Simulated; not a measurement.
# interstitial H in TiC: molecular dynamics, part 2 of 3

The plan is to see whether the interstitial stays in its void or moves on. The start is relaxed first. Runs: 170 steps of 0.75 fs at constant energy, with velocities drawn for 1200 K; 250 steps of 0.75 fs under a Langevin thermostat at 840 K. The host cell (Fm-3m) has 16 atoms; the extra atom is the last.

DFT PBE, plane waves, PAW, scalar-relativistic, no spin polarisation. The steps go on from the part before.

## (6) The trajectory

One step in 7; energies are changes from step 0; msd is the mean square displacement from the start, the centre of mass held:

```
time (fs)  T (K)  potential energy change (meV/atom)  total energy change (meV/atom)  msd H (Å²)  msd C (Å²)  msd Ti (Å²)
      0.0   1200                                 0.0                            0.00       0.000       0.000        0.000
      5.2    940                                31.7                            0.06       0.057       0.006        0.002
     10.5    557                                78.3                            0.09       0.060       0.016        0.006
     15.8    380                                99.9                            0.18       0.051       0.021        0.011
     21.0    582                                74.9                           -0.28       0.277       0.016        0.017
     26.2    658                                65.7                           -0.23       0.455       0.007        0.020
     31.5    682                                63.1                            0.03       0.227       0.004        0.022
     36.8    562                                77.8                            0.16       0.444       0.009        0.021
     42.0    546                                79.2                           -0.29       1.154       0.016        0.018
     47.2    588                                74.5                            0.08       0.708       0.022        0.014
     52.5    553                                78.9                            0.13       0.356       0.020        0.010
     57.8    931                                32.6                           -0.13       0.512       0.011        0.007
     63.0   1074                                14.9                           -0.48       0.585       0.004        0.005
     68.2   1008                                23.4                            0.08       0.106       0.004        0.005
     73.5    751                                54.7                            0.08       0.068       0.010        0.006
     78.8    499                                85.5                            0.12       0.057       0.016        0.009
     84.0    429                                93.9                            0.11       0.017       0.016        0.013
     89.2    496                                85.7                            0.09       0.065       0.010        0.015
     94.5    663                                65.4                            0.02       0.117       0.004        0.017
     99.8    683                                63.0                            0.10       0.348       0.006        0.016
    105.0    552                                78.4                           -0.38       1.071       0.013        0.014
    110.2    554                                78.7                            0.12       0.686       0.019        0.011
    115.5    675                                63.9                            0.01       0.330       0.017        0.009
    120.8    894                                37.4                            0.07       0.546       0.009        0.006
    126.0    934                                32.4                            0.05       0.860       0.006        0.005
    127.5   1055                                17.2                           -0.41       0.670       0.006        0.005
```

time (fs), T (K) and a bar:
```
      0.0       1200 ##############################
      5.2        940 ####################
     11.2        517 #####
     16.5        390 
     22.5        518 #####
     27.8        698 ###########
     33.0        643 #########
     39.0        634 #########
     44.2        541 ######
     50.2        501 ####
     55.5        740 #############
     60.8        869 ##################
     66.8       1077 #########################
     72.0        829 ################
     77.2        560 ######
     83.2        424 #
     88.5        487 ####
     94.5        663 ##########
     99.8        683 ###########
    105.0        552 ######
    111.0        532 #####
    116.2        702 ############
    122.2        988 ######################
    127.5       1055 #########################
```

Bonds that form or break, judged by distance (formed within 1.15 times the sum of covalent radii and held on average over 12 fs, broken when stretched by half; pairs already stretched at the start don't count as bonds):

```
time (fs)     bond   event
     21.0  C16–H17   forms
     84.8  C16–H17  breaks
    103.5   C4–H17   forms
```

## (7) Frames from the trajectory

Extended XYZ, with forces in eV/Å:

```xyz
17
Lattice="0.000 4.331 4.331 4.331 0.000 4.331 4.331 4.331 0.000" Properties=species:S:1:pos:R:3:forces:R:3 pbc="T T T" time_fs=21.0 T=582 dE=1.2725
Ti   -0.009   -0.041    0.085    0.134    0.551   -1.470
C     2.106    2.175    2.144    0.700   -0.297   -0.157
Ti    2.133    2.068    0.072   -0.270    1.013   -0.850
C     4.329    4.174    2.277   -0.004    1.899   -1.024
Ti    2.130   -0.045    2.286    0.833    1.507   -1.001
C     4.307    2.105    4.314    0.417    0.464   -0.216
Ti    4.309    2.117    2.087   -1.240   -0.084    2.047
C     6.519    4.353    4.405   -0.005   -0.115   -0.686
Ti   -0.033    2.192    2.072    0.171    0.047    0.667
C     2.187    4.376    4.419   -0.185   -0.581   -0.827
Ti    2.153    4.375    2.134    0.200   -0.757    0.848
C     4.250    6.524    4.159    0.816   -0.232    2.071
Ti    2.225    2.201    4.190    0.127   -0.001    0.358
C     4.376    4.300    6.520   -0.474    0.258    0.023
Ti    4.459    4.488    4.404   -2.423   -2.596   -1.411
C     6.435    6.530    6.347    1.196   -1.073    2.051
H     5.769    7.233    5.728    0.007   -0.003   -0.425
17
Lattice="0.000 4.331 4.331 4.331 0.000 4.331 4.331 4.331 0.000" Properties=species:S:1:pos:R:3:forces:R:3 pbc="T T T" time_fs=42.8 T=446 dE=1.5704
Ti   -0.010   -0.037    0.058    0.220   -0.126   -0.586
C     2.214    2.121    2.130   -0.931    0.503    0.300
Ti    2.096    2.050    0.060    1.265    1.305   -0.399
C     4.323    4.504    2.120    0.129   -2.035    0.678
Ti    2.141   -0.025    2.294    0.434    0.369   -1.355
C     4.362    2.196    4.273   -0.436   -0.162    0.892
Ti    4.258    2.092    2.153    0.559    0.740    0.761
C     6.509    4.343    4.302   -0.247   -0.135    0.691
Ti   -0.049    2.206    2.042    1.331   -0.043    1.514
C     2.167    4.272    4.263    0.010    0.668    0.619
Ti    2.168    4.363    2.173    0.360   -0.789   -0.141
C     4.397    6.499    4.500   -0.470    0.227   -2.154
Ti    2.274    2.240    4.133   -1.137   -0.965    1.606
C     4.282    4.341    6.513    0.546   -0.148   -0.361
Ti    4.401    4.440    4.368   -0.710   -0.952   -0.565
C     6.584    6.407    6.662    3.024   -1.119    3.498
H     6.012    6.738    5.960   -3.947    2.661   -4.997
17
Lattice="0.000 4.331 4.331 4.331 0.000 4.331 4.331 4.331 0.000" Properties=species:S:1:pos:R:3:forces:R:3 pbc="T T T" time_fs=63.8 T=1136 dE=0.1249
Ti    0.003   -0.033   -0.019   -0.271    0.032    0.571
C     2.129    2.185    2.186    0.728   -0.255   -0.430
Ti    2.149    2.152    0.011    0.451    0.647    0.040
C     4.330    4.332    2.132   -0.022   -0.027    0.211
Ti    2.192    0.032    2.201   -0.176    0.812    0.297
C     4.314    2.208    4.400    0.427   -0.710   -1.075
Ti    4.257    2.122    2.276    0.716    0.363   -1.847
C     6.456    4.301    4.346    0.648    0.311   -0.269
Ti    0.023    2.211    2.145   -0.557   -0.459    0.600
C     2.154    4.334    4.277    0.067   -0.011    0.637
Ti    2.203    4.310    2.189   -0.758    0.938   -1.209
C     4.392    6.512    4.319   -0.801   -0.131    0.171
Ti    2.235    2.193    4.223   -1.657   -0.914    1.467
C     4.325    4.349    6.437    0.087   -0.147    0.773
Ti    4.282    4.308    4.283    1.107    1.356    0.722
C     6.492    6.560    6.558    0.559   -1.296   -0.049
H     5.859    7.209    5.886   -0.549   -0.510   -0.611
17
Lattice="0.000 4.331 4.331 4.331 0.000 4.331 4.331 4.331 0.000" Properties=species:S:1:pos:R:3:forces:R:3 pbc="T T T" time_fs=84.8 T=437 dE=1.5800
Ti    0.001   -0.015   -0.058    0.300    0.610    0.674
C     2.180    2.187    2.121   -0.285   -0.008    0.354
Ti    2.222    2.292   -0.032   -1.467   -1.935    0.331
C     4.328    4.182    2.225    0.057    2.179   -0.696
Ti    2.218    0.095    2.107   -0.323   -0.820    0.800
C     4.345    2.079    4.297   -0.290    1.211    0.718
Ti    4.318    2.154    2.279   -0.608   -1.134   -1.094
C     6.542    4.356    4.345   -0.604   -0.206   -0.034
Ti    0.065    2.188    2.259   -0.539   -0.446   -2.650
C     2.177    4.422    4.424    0.023   -0.687   -1.562
Ti    2.184    4.321    2.121   -0.459   -0.229    0.528
C     4.228    6.474    4.217    1.532   -0.117    1.409
Ti    2.099    2.066    4.419    1.147    0.836   -2.666
C     4.382    4.303    6.540   -0.566    0.024   -0.597
Ti    4.246    4.259    4.262    0.886    0.369    1.213
C     6.418    6.486    6.325    1.052    0.221    3.032
H     5.391    7.541    5.528    0.142    0.134    0.240
17
Lattice="0.000 4.331 4.331 4.331 0.000 4.331 4.331 4.331 0.000" Properties=species:S:1:pos:R:3:forces:R:3 pbc="T T T" time_fs=106.5 T=412 dE=1.6406
Ti    0.019    0.058   -0.047    0.133    0.141   -0.738
C     2.186    2.165    2.165    0.062    0.076    0.270
Ti    2.198    2.279   -0.047    0.000   -1.643    1.572
C     4.358    4.504    2.121   -2.809    2.880    4.250
Ti    2.227    0.095    2.080   -0.100   -0.764    0.881
C     4.314    2.217    4.342    0.304   -1.024   -0.026
Ti    4.342    2.110    2.200   -0.605   -0.580    0.630
C     6.491    4.331    4.312    0.100   -0.017   -0.022
Ti    0.052    2.140    2.188   -0.326    1.432   -0.117
C     2.188    4.301    4.219   -0.559    0.161    1.365
Ti    2.132    4.325    2.105    0.488   -0.413    1.665
C     4.399    6.441    4.462   -1.164    0.778   -1.366
Ti    2.056    2.026    4.456    2.175    2.326   -1.524
C     4.300    4.306    6.494    0.522    0.583   -0.095
Ti    4.287    4.255    4.337    0.098    0.800   -0.045
C     6.582    6.466    6.687   -1.143    0.352   -3.220
H     4.685    8.100    5.927    2.824   -5.091   -3.480
17
Lattice="0.000 4.331 4.331 4.331 0.000 4.331 4.331 4.331 0.000" Properties=species:S:1:pos:R:3:forces:R:3 pbc="T T T" time_fs=127.5 T=1055 dE=0.2927
Ti    0.026    0.124   -0.054   -1.524   -1.817   -0.473
C     2.171    2.169    2.234   -0.139   -0.079   -1.075
Ti    2.165    2.136    0.025    0.628    0.872   -0.860
C     4.295    4.281    2.159   -0.343    1.552    0.881
Ti    2.224    0.038    2.152   -0.603   -0.635    0.892
C     4.353    2.149    4.382   -0.174    0.606   -0.654
Ti    4.309    2.063    2.156    0.251    1.790   -0.114
C     6.457    4.269    4.293    0.400    0.578    0.488
Ti    0.008    2.175    2.104   -0.490   -0.370    1.575
C     2.112    4.272    4.321    0.857    0.896    0.040
Ti    2.135    4.296    2.201    0.792    0.445   -0.857
C     4.310    6.557    4.336    0.170   -0.973   -0.153
Ti    2.166    2.171    4.351   -0.668   -0.443   -0.243
C     4.342    4.402    6.441   -0.121   -1.470    0.822
Ti    4.343    4.313    4.390    0.208    0.394   -1.688
C     6.502    6.526    6.432    0.167   -0.478    1.095
H     4.925    8.064    5.753    0.589   -0.868    0.325
```

On run 1: The temperature starts at 1200 K and averages 695 K in the second half, where it ranges from 412 to 1152 K. The total energy strays from its start by at most 0.71 meV/atom, 0.9 % of the mean kinetic energy, which is good for a step of 0.75 fs. Bonds change: the first event comes at 21.0 fs (C16–H17 forms). The interstitial H17 strays up to 1.11 Å from where this run began and ends 0.82 Å from it (the host's drift taken out).

## (8) Run 2

250 steps of 0.75 fs under a Langevin thermostat at 840 K, starting from the last frame of an earlier run, with new velocities.

input.yaml reads:

```yaml
accuracy: low
crystal:
  lattice:
    - [0.0, 4.331438, 4.331438]
    - [4.331438, 0.0, 4.331438]
    - [4.331438, 4.331438, 0.0]
  atoms:
    - { symbol: Ti, position: [0.00506541, -0.01743349, 0.02354508] }
    - { symbol: C, position: [0.25769101, 0.25796696, 0.24313013] }
    - { symbol: Ti, position: [-0.00048747, 0.00623404, 0.49365611] }
    - { symbol: C, position: [0.24763735, 0.25075585, 0.74078478] }
    - { symbol: Ti, position: [-0.00380669, 0.50075585, 0.0126185] }
    - { symbol: C, position: [0.25143324, 0.76027038, 0.24465243] }
    - { symbol: Ti, position: [-0.0103323, 0.50820649, 0.48653756] }
    - { symbol: C, position: [0.24295796, 0.74810563, 0.7426936] }
    - { symbol: Ti, position: [0.49293811, -0.00719902, 0.00914721] }
    - { symbol: C, position: [0.74815838, 0.24947862, 0.23813108] }
    - { symbol: Ti, position: [0.50347286, 0.00465594, 0.48826629] }
    - { symbol: C, position: [0.75985269, 0.24112533, 0.75397985] }
    - { symbol: Ti, position: [0.50284529, 0.50178328, -0.00173783] }
    - { symbol: C, position: [0.75046544, 0.73661623, 0.26590934] }
    - { symbol: Ti, position: [0.50330232, 0.51025463, 0.49251113] }
    - { symbol: C, position: [0.74517258, 0.73976711, 0.76140954] }
    - { symbol: H, position: [1.02643698, 0.30183869, 0.83531657] }
basis:
  ecutwfc: 420.0
kpoints:
  mp_grid: { grid: [2, 2, 2] }
hamiltonian:
  xc: pbe
  pseudopotentials: { kind: paw, paw: { folder: soft_1 } }
scf:
  occupations: { method: fermi_dirac, width: 0.1 }
  lower_state_search: "off"
md:
  timestep: 0.75
  n_steps: 250
  ensemble: nvt_langevin
  temperature: 840.0
  initial_velocities: maxwell_boltzmann
  seed: 901753
  friction: 0.01
```

Command:

```console
dft run input.yaml --threads 1 --pin off --max-ram 3072MiB --backend cpu --events-out ev --progress --plain --runs-dir out
```

Output (excerpt; [...] marks lines left out):

```text
Warning: md: disabling space-group detection — thermal motion breaks the input geometry's symmetry, so no spatial operation reduces the k-mesh or symmetrises the density; time reversal is kept, so that k and −k are solved as one point where they differ and the mesh holds both, and exact [...]
Warning: RAYON_NUM_THREADS=1 ignored (pool sized by the plan → 1); use --threads N
[...]
Pseudopotentials: kind: paw
Pseudopotential: Ti, paw, valence charge 12, recommended cutoff 420 eV (normal), <dir>
Pseudopotential: C, paw, valence charge 4, recommended cutoff 420 eV (normal), <dir>
[...]
md step     9: t =     6.75 fs  T =   432.6 K  F+E_penalty+E_count = -22031.73189714 eV  E_kin = 0.950509 eV  (4 SCF iters)
[...]
md step    18: t =    13.50 fs  T =   505.6 K  F+E_penalty+E_count = -22031.69849586 eV  E_kin = 1.110967 eV  (5 SCF iters)
[...]
md step    27: t =    20.25 fs  T =   572.1 K  F+E_penalty+E_count = -22031.85294007 eV  E_kin = 1.257203 eV  (5 SCF iters)
[...]
md step    34: t =    25.50 fs  T =   734.9 K  F+E_penalty+E_count = -22032.17549155 eV  E_kin = 1.614951 eV  (5 SCF iters)
md step    35: t =    26.25 fs  T =   730.5 K  F+E_penalty+E_count = -22032.16232862 eV  E_kin = 1.605288 eV  (5 SCF iters)
```

## (9) The log goes on: dynamics from the last frame of the run before

Output, continued (excerpt; [...] marks lines left out):

```text
md step    36: t =    27.00 fs  T =   724.2 K  F+E_penalty+E_count = -22032.14792274 eV  E_kin = 1.591296 eV  (5 SCF iters)
[...]
md step    58: t =    43.50 fs  T =   370.9 K  F+E_penalty+E_count = -22031.50694940 eV  E_kin = 0.814950 eV  (5 SCF iters)
[...]
md step    80: t =    60.00 fs  T =   597.1 K  F+E_penalty+E_count = -22031.91061930 eV  E_kin = 1.312176 eV  (6 SCF iters)
[...]
  atom   3  Ti    -1.39053300     1.08132364    -1.31991436
  atom   4  C     -0.41223075     1.48834544     0.35159137
  atom   5  Ti     0.36520853    -0.08765541     0.47312788
  atom   6  C      0.28259655    -0.11909393     0.22624678
  atom   7  Ti     0.72822942     1.14779854     0.80889702
  atom   8  C      0.82003077     0.34333879     0.12405262
[...]
--- MD trajectory: 250 steps, t = 0.0 → 187.5 fs ---
  final state: T = 767.7 K   F+E_penalty+E_count = -22031.65342640 eV   E_kin = 1.687027 eV
```

Wall time 21 min (1 thread of Arm Neoverse V2, shared host); peak memory 0.54 GiB.

(Continued in part 3 of 3.)
